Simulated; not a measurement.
**Al2O3: freezing in a mode**

This session takes Al2O3 and sets out to trace the energy along mode 23.

Method: DFT LDA, scalar-relativistic, plane waves, PAW.

2 further runs of the same task are left out: 2 set aside as unsound or not needed. Runs told in other sessions of the task aren't counted.

**1. The system as given**

Symmetry: R3m, No. 160, trigonal system. Conventional cell: a = 2.988 Å, b = 2.988 Å, c = 17.154 Å, α = 90.00°, β = 90.00°, γ = 120.00°. Al (site symmetry 3m) is surrounded by 6 O at 1.95 to 1.97 Å. Al (site symmetry 3m) is surrounded by 5 O at 1.73 to 1.94 Å. O (site symmetry 3m) is surrounded by 3 Al at 1.73 Å. Around O (site symmetry 3m) lie 4 Al at 1.91 to 1.97 Å. Around O (site symmetry 3m) lie 4 Al at 1.94 to 1.95 Å.

Structure file:

```
Al O
1.0
    -2.98821    0.00000    0.00000
     0.00000    5.17573    0.00000
     1.49411   -0.86262   -5.71797
Al O
4 6
Cartesian
  -1.4941 2.5879 -3.3103
  0.0000 0.0000 -3.3103
  -1.4941 4.3131 -0.4576
  0.0000 1.7252 -0.4576
  -1.4941 2.5879 -0.4827
  0.0000 0.0000 -0.4827
  0.0000 3.4505 -4.2675
  -1.4941 0.8626 -4.2675
  -1.4941 4.3131 -2.3976
  0.0000 1.7252 -2.3976
```

It goes back to an entry of the Materials Project, which need not be the stable form.

It is built from the cell relaxed beforehand with the same method (8.84 Å³/atom).

**2. The reference cell**

The cell is repeated 2 times, 10 atoms in all. The reference gives a free energy of -5398.7004 eV, pressure -0.01 GPa, largest force 0.000 eV/Å and gap on the mesh 4.36 eV. It was computed beforehand with the settings of the runs below.

**3. Next: freezing in a mode**

Mode 23 of the phonon run on this cell, counted from the lowest, is frozen in: each atom moves by x times its row below, so x is the largest displacement.

```
atom     ux      uy      uz
 Al1  0.000  -0.389   0.020
 Al2  0.000   0.389  -0.020
 Al3  0.000  -0.104  -0.045
 Al4  0.000   0.104   0.045
  O5  0.000   0.171  -0.237
  O6  0.000  -0.171   0.237
  O7  0.000   0.517   0.856
  O8  0.000  -0.517  -0.856
  O9  0.000  -0.718  -0.660
 O10  0.000   0.718   0.660
```

**4. x = -0.200 Å**

input.yaml reads:

```yaml
crystal:
  lattice:
    - [-2.9882110586, 0.0, 0.0]
    - [0.0, 5.1757333772, 0.0]
    - [1.4941055293, -0.8626222295, -5.7179742698]
  atoms:
    - { symbol: Al, position: [0.7898261608, 0.6116481646, 0.5796523215] }
    - { symbol: Al, position: [0.2891099695, 0.0813305454, 0.5782199391] }
    - { symbol: Al, position: [0.5392183685, 0.8504100634, 0.078436737] }
    - { symbol: Al, position: [0.0408063133, 0.3429314972, 0.0816126266] }
    - { symbol: O, position: [0.538054631, 0.5060879573, 0.0761092619] }
    - { symbol: O, position: [0.0463606288, 0.0220504627, 0.0927212577] }
    - { symbol: O, position: [0.3881290932, 0.7760499406, 0.7762581865] }
    - { symbol: O, position: [0.8581972697, 0.306058847, 0.7163945393] }
    - { symbol: O, position: [0.6981041907, 0.927118666, 0.3962083814] }
    - { symbol: O, position: [0.2211964344, 0.3793148758, 0.4423928688] }
basis:
  ecutwfc: 420
kpoints:
  mp_grid: { grid: [8, 6, 8] }
hamiltonian:
  xc: lda
scf:
  occupations: { method: gaussian, width: 0.05 }
output:
  forces: true
  stress: true
  eigenvalues: true
```

Run with:

```bash
dft run input.yaml --threads 2 --pin off --max-ram 5120MiB --backend cpu --events-out ev --progress --plain --runs-dir out
```

What it wrote, shortened:

```text
Warning: RAYON_NUM_THREADS=2 ignored (pool sized by the plan → 2); use --threads N
[...]
Pseudopotentials: kind: paw
Pseudopotential: Al, paw, valence charge 3, recommended cutoff 420 eV (normal), Al.paw
Pseudopotential: O, paw, valence charge 6, recommended cutoff 420 eV (normal), O.paw
Functional definition: SPW92
[...]
Crystal: 10 atoms, lattice volume = 88.435 Å³
Basis set: ecut = 420 eV, 1687 PW (Γ)
Bands: 34, of which v1, the nominal top of the filled ones, is band 24 counted from 1 (23 counted from 0)
Symmetry: 2 space group operations
Space group: Cm (ITA 8), of the structure as read, at distance tolerance 4.5e-5 Å
k-points: 114 of 384 (time reversal used)
[...]
SCF iter   1: F=—  HF=-5396.517165 eV  |F-HF|=—  |Δ(HF+E_count)|=         —  Δρ=1.51e-2  dr2=1.82e-1  ethr=1.77e-3  ⟨swp⟩=7.0  Hψ=20523  notcnv=0  defer=70
[...]
SCF iter   7: F=-5396.462001 eV  HF=-5396.462001 eV  |F-HF|=3.86e-8  |Δ(HF+E_count)|=   7.17e-7  Δρ=1.07e-5  dr2=9.14e-8  ethr=2.08e-10  ⟨swp⟩=9.7  Hψ=18992  notcnv=0
[...]
SCF converged after 7 iterations
Free energy (F): -5396.462001 eV
[...]
E sigma→0 (E₀):  -5396.462001 eV
Fermi energy:    9.987229 eV
[...]
--- Forces (eV/Å), atoms counted from 1 ---
  atom   1  Al    -0.00000000    -3.05972696     0.07177622
  atom   2  Al     0.00000000     2.89789472    -0.22834074
  atom   3  Al    -0.00000000    -0.59406621    -0.99415433
  atom   4  Al     0.00000000     1.02386478     0.05110150
  atom   5  O      0.00000000     0.57549336    -1.12776424
  atom   6  O     -0.00000000    -1.02330567     1.17322401
  atom   7  O      0.00000000     1.99580624     4.68746161
  atom   8  O     -0.00000000    -2.86539240    -3.99440601
[...]
--- Stress (GPa, compression-positive) ---
        5.487616       0.000000       0.000000
        0.000000       2.112034       0.209496
        0.000000       0.209496       8.311981
  P = ⅓ Tr σ = 5.3039 GPa (53.039 kbar)
--- Band table (eV; the first three rows and the last of 114) ---
[...]
```

Run time: 11 s. Hardware: 2 threads of Oxide Virtual Turin-like (Zen 5), shared host; peak memory 0.53 GiB.

**5. At x = 0.150 Å**

input.yaml reads:

```yaml
crystal:
  lattice:
    - [-2.9882110586, 0.0, 0.0]
    - [0.0, 5.1757333772, 0.0]
    - [1.4941055293, -0.8626222295, -5.7179742698]
  atoms:
    - { symbol: Al, position: [0.7891994934, 0.5851202478, 0.5783989869] }
    - { symbol: Al, position: [0.2897366369, 0.1078584622, 0.5794732737] }
    - { symbol: Al, position: [0.5406078202, 0.843866318, 0.0812156404] }
    - { symbol: Al, position: [0.0394168616, 0.3494752426, 0.0788337232] }
    - { symbol: O, position: [0.5453223791, 0.5200551495, 0.0906447582] }
    - { symbol: O, position: [0.0390928807, 0.0080832705, 0.0781857614] }
    - { symbol: O, position: [0.3619387476, 0.8023077337, 0.7238774952] }
    - { symbol: O, position: [0.8843876153, 0.2798010539, 0.7687752306] }
    - { symbol: O, position: [0.7183099039, 0.8852903496, 0.4366198079] }
    - { symbol: O, position: [0.2009907212, 0.4211431922, 0.4019814423] }
basis:
  ecutwfc: 420
kpoints:
  mp_grid: { grid: [8, 6, 8] }
hamiltonian:
  xc: lda
scf:
  occupations: { method: gaussian, width: 0.05 }
output:
  forces: true
  stress: true
  eigenvalues: true
```

Run with:

```bash
dft run input.yaml --threads 2 --pin off --max-ram 5120MiB --backend cpu --events-out ev --progress --plain --runs-dir out
```

What it wrote, shortened:

```text
[...]
SCF converged after 7 iterations
Free energy (F): -5397.446489 eV
[...]
E sigma→0 (E₀):  -5397.446489 eV
Fermi energy:    9.978905 eV
[...]
--- Forces (eV/Å), atoms counted from 1 ---
  atom   1  Al     0.00000000     2.24435724    -0.16210323
  atom   2  Al    -0.00000000    -2.33480083     0.07294596
  atom   3  Al     0.00000000     0.73308654     0.08092023
  atom   4  Al    -0.00000000    -0.49860590    -0.59968904
  atom   5  O     -0.00000000    -0.73047267     0.87187009
  atom   6  O      0.00000000     0.47954348    -0.84551399
  atom   7  O     -0.00000000    -2.08344547    -2.98613667
  atom   8  O      0.00000000     1.59721266     3.36655224
[...]
--- Stress (GPa, compression-positive) ---
        3.036744      -0.000000       0.000000
       -0.000000       1.137979       0.149278
        0.000000       0.149278       4.653671
  P = ⅓ Tr σ = 2.9428 GPa (29.428 kbar)
--- Band table (eV; the first three rows and the last of 114) ---
[...]
```

Wall time 9.1 s (2 threads of Oxide Virtual Turin-like (Zen 5), shared host); peak memory 0.53 GiB.

**6. Point x = -0.100 Å**

input.yaml reads:

```yaml
crystal:
  lattice:
    - [-2.9882110586, 0.0, 0.0]
    - [0.0, 5.1757333772, 0.0]
    - [1.4941055293, -0.8626222295, -5.7179742698]
  atoms:
    - { symbol: Al, position: [0.789647113, 0.6040687598, 0.5792942259] }
    - { symbol: Al, position: [0.2892890173, 0.0889099502, 0.5785780347] }
    - { symbol: Al, position: [0.5396153547, 0.8485404219, 0.0792307094] }
    - { symbol: Al, position: [0.0404093271, 0.3448011387, 0.0808186542] }
    - { symbol: O, position: [0.5401311304, 0.5100785837, 0.0802622609] }
    - { symbol: O, position: [0.0442841294, 0.0180598363, 0.0885682587] }
    - { symbol: O, position: [0.3806461373, 0.7835521672, 0.7612922747] }
    - { symbol: O, position: [0.8656802256, 0.2985566204, 0.7313604511] }
    - { symbol: O, position: [0.7038772516, 0.9151677184, 0.4077545033] }
    - { symbol: O, position: [0.2154233735, 0.3912658234, 0.4308467469] }
basis:
  ecutwfc: 420
kpoints:
  mp_grid: { grid: [8, 6, 8] }
hamiltonian:
  xc: lda
scf:
  occupations: { method: gaussian, width: 0.05 }
output:
  forces: true
  stress: true
  eigenvalues: true
```

Run with:

```bash
dft run input.yaml --threads 2 --pin off --max-ram 5120MiB --backend cpu --events-out ev --progress --plain --runs-dir out
```

What it wrote, shortened:

```text
[...]
SCF converged after 7 iterations
Free energy (F): -5398.144831 eV
[...]
E sigma→0 (E₀):  -5398.144831 eV
Fermi energy:    9.954942 eV
[...]
--- Forces (eV/Å), atoms counted from 1 ---
  atom   1  Al    -0.00000000    -1.57221722     0.06067499
  atom   2  Al     0.00000000     1.53218960    -0.10080702
  atom   3  Al    -0.00000000    -0.36352475    -0.31591320
  atom   4  Al     0.00000000     0.46545284     0.08922579
  atom   5  O      0.00000000     0.35026943    -0.56429425
  atom   6  O     -0.00000000    -0.46141372     0.57642411
  atom   7  O      0.00000000     1.12630256     2.16213901
  atom   8  O     -0.00000000    -1.34135466    -1.99578904
[...]
--- Stress (GPa, compression-positive) ---
        1.330682      -0.000000       0.000000
       -0.000000       0.487508       0.076091
        0.000000       0.076091       2.053641
  P = ⅓ Tr σ = 1.2906 GPa (12.906 kbar)
--- Band table (eV; the first three rows and the last of 114) ---
[...]
```

Run time: 8.6 s. Hardware: 2 threads of Oxide Virtual Turin-like (Zen 5), shared host; peak memory 0.54 GiB.

**7. At x = 0.050 Å**

input.yaml reads:

```yaml
crystal:
  lattice:
    - [-2.9882110586, 0.0, 0.0]
    - [0.0, 5.1757333772, 0.0]
    - [1.4941055293, -0.8626222295, -5.7179742698]
  atoms:
    - { symbol: Al, position: [0.7893785412, 0.5926996526, 0.5787570825] }
    - { symbol: Al, position: [0.2895575891, 0.1002790574, 0.5791151781] }
    - { symbol: Al, position: [0.540210834, 0.8457359595, 0.080421668] }
    - { symbol: Al, position: [0.0398138478, 0.3476056011, 0.0796276956] }
    - { symbol: O, position: [0.5432458796, 0.5160645232, 0.0864917593] }
    - { symbol: O, position: [0.0411693802, 0.0120738968, 0.0823387603] }
    - { symbol: O, position: [0.3694217035, 0.7948055071, 0.738843407] }
    - { symbol: O, position: [0.8769046594, 0.2873032805, 0.7538093188] }
    - { symbol: O, position: [0.712536843, 0.8972412971, 0.425073686] }
    - { symbol: O, position: [0.2067637821, 0.4091922447, 0.4135275642] }
basis:
  ecutwfc: 420
kpoints:
  mp_grid: { grid: [8, 6, 8] }
hamiltonian:
  xc: lda
scf:
  occupations: { method: gaussian, width: 0.05 }
output:
  forces: true
  stress: true
  eigenvalues: true
```

Run with:

```bash
dft run input.yaml --threads 2 --pin off --max-ram 5120MiB --backend cpu --events-out ev --progress --plain --runs-dir out
```

What it wrote, shortened:

```text
Warning: RAYON_NUM_THREADS=2 ignored (pool sized by the plan → 2); use --threads N
[...]
Pseudopotentials: kind: paw
Pseudopotential: Al, paw, valence charge 3, recommended cutoff 420 eV (normal), Al.paw
Pseudopotential: O, paw, valence charge 6, recommended cutoff 420 eV (normal), O.paw
Functional definition: SPW92
[...]
Crystal: 10 atoms, lattice volume = 88.435 Å³
Basis set: ecut = 420 eV, 1687 PW (Γ)
Bands: 34, of which v1, the nominal top of the filled ones, is band 24 counted from 1 (23 counted from 0)
Symmetry: 2 space group operations
Space group: Cm (ITA 8), of the structure as read, at distance tolerance 4.5e-5 Å
k-points: 114 of 384 (time reversal used)
[...]
SCF iter   1: F=—  HF=-5398.618364 eV  |F-HF|=—  |Δ(HF+E_count)|=         —  Δρ=1.52e-2  dr2=1.82e-1  ethr=1.77e-3  ⟨swp⟩=7.2  Hψ=20822  notcnv=0  defer=69
[...]
SCF iter   7: F=-5398.561743 eV  HF=-5398.561743 eV  |F-HF|=5.89e-8  |Δ(HF+E_count)|=   1.45e-7  Δρ=1.04e-5  dr2=7.94e-8  ethr=2.08e-10  ⟨swp⟩=10.1  Hψ=15503  notcnv=0
[...]
SCF converged after 7 iterations
Free energy (F): -5398.561743 eV
[...]
E sigma→0 (E₀):  -5398.561743 eV
Fermi energy:    9.930513 eV
[...]
--- Forces (eV/Å), atoms counted from 1 ---
  atom   1  Al     0.00000000     0.77874048    -0.04625451
  atom   2  Al    -0.00000000    -0.78872955     0.03593247
  atom   3  Al     0.00000000     0.22089327     0.06607285
  atom   4  Al    -0.00000000    -0.19579500    -0.12203432
  atom   5  O     -0.00000000    -0.21746901     0.28620929
  atom   6  O      0.00000000     0.18983302    -0.28285053
  atom   7  O     -0.00000000    -0.64554562    -1.00726748
  atom   8  O      0.00000000     0.59194733     1.04827812
[...]
--- Stress (GPa, compression-positive) ---
        0.326304      -0.000000       0.000000
       -0.000000       0.113728       0.020500
        0.000000       0.020500       0.501285
  P = ⅓ Tr σ = 0.3138 GPa (3.138 kbar)
--- Band table (eV; the first three rows and the last of 114) ---
[...]
```

Wall time 7.9 s (2 threads of Oxide Virtual Turin-like (Zen 5), shared host); peak memory 0.52 GiB.

(Part 1 of 2 ends here.)
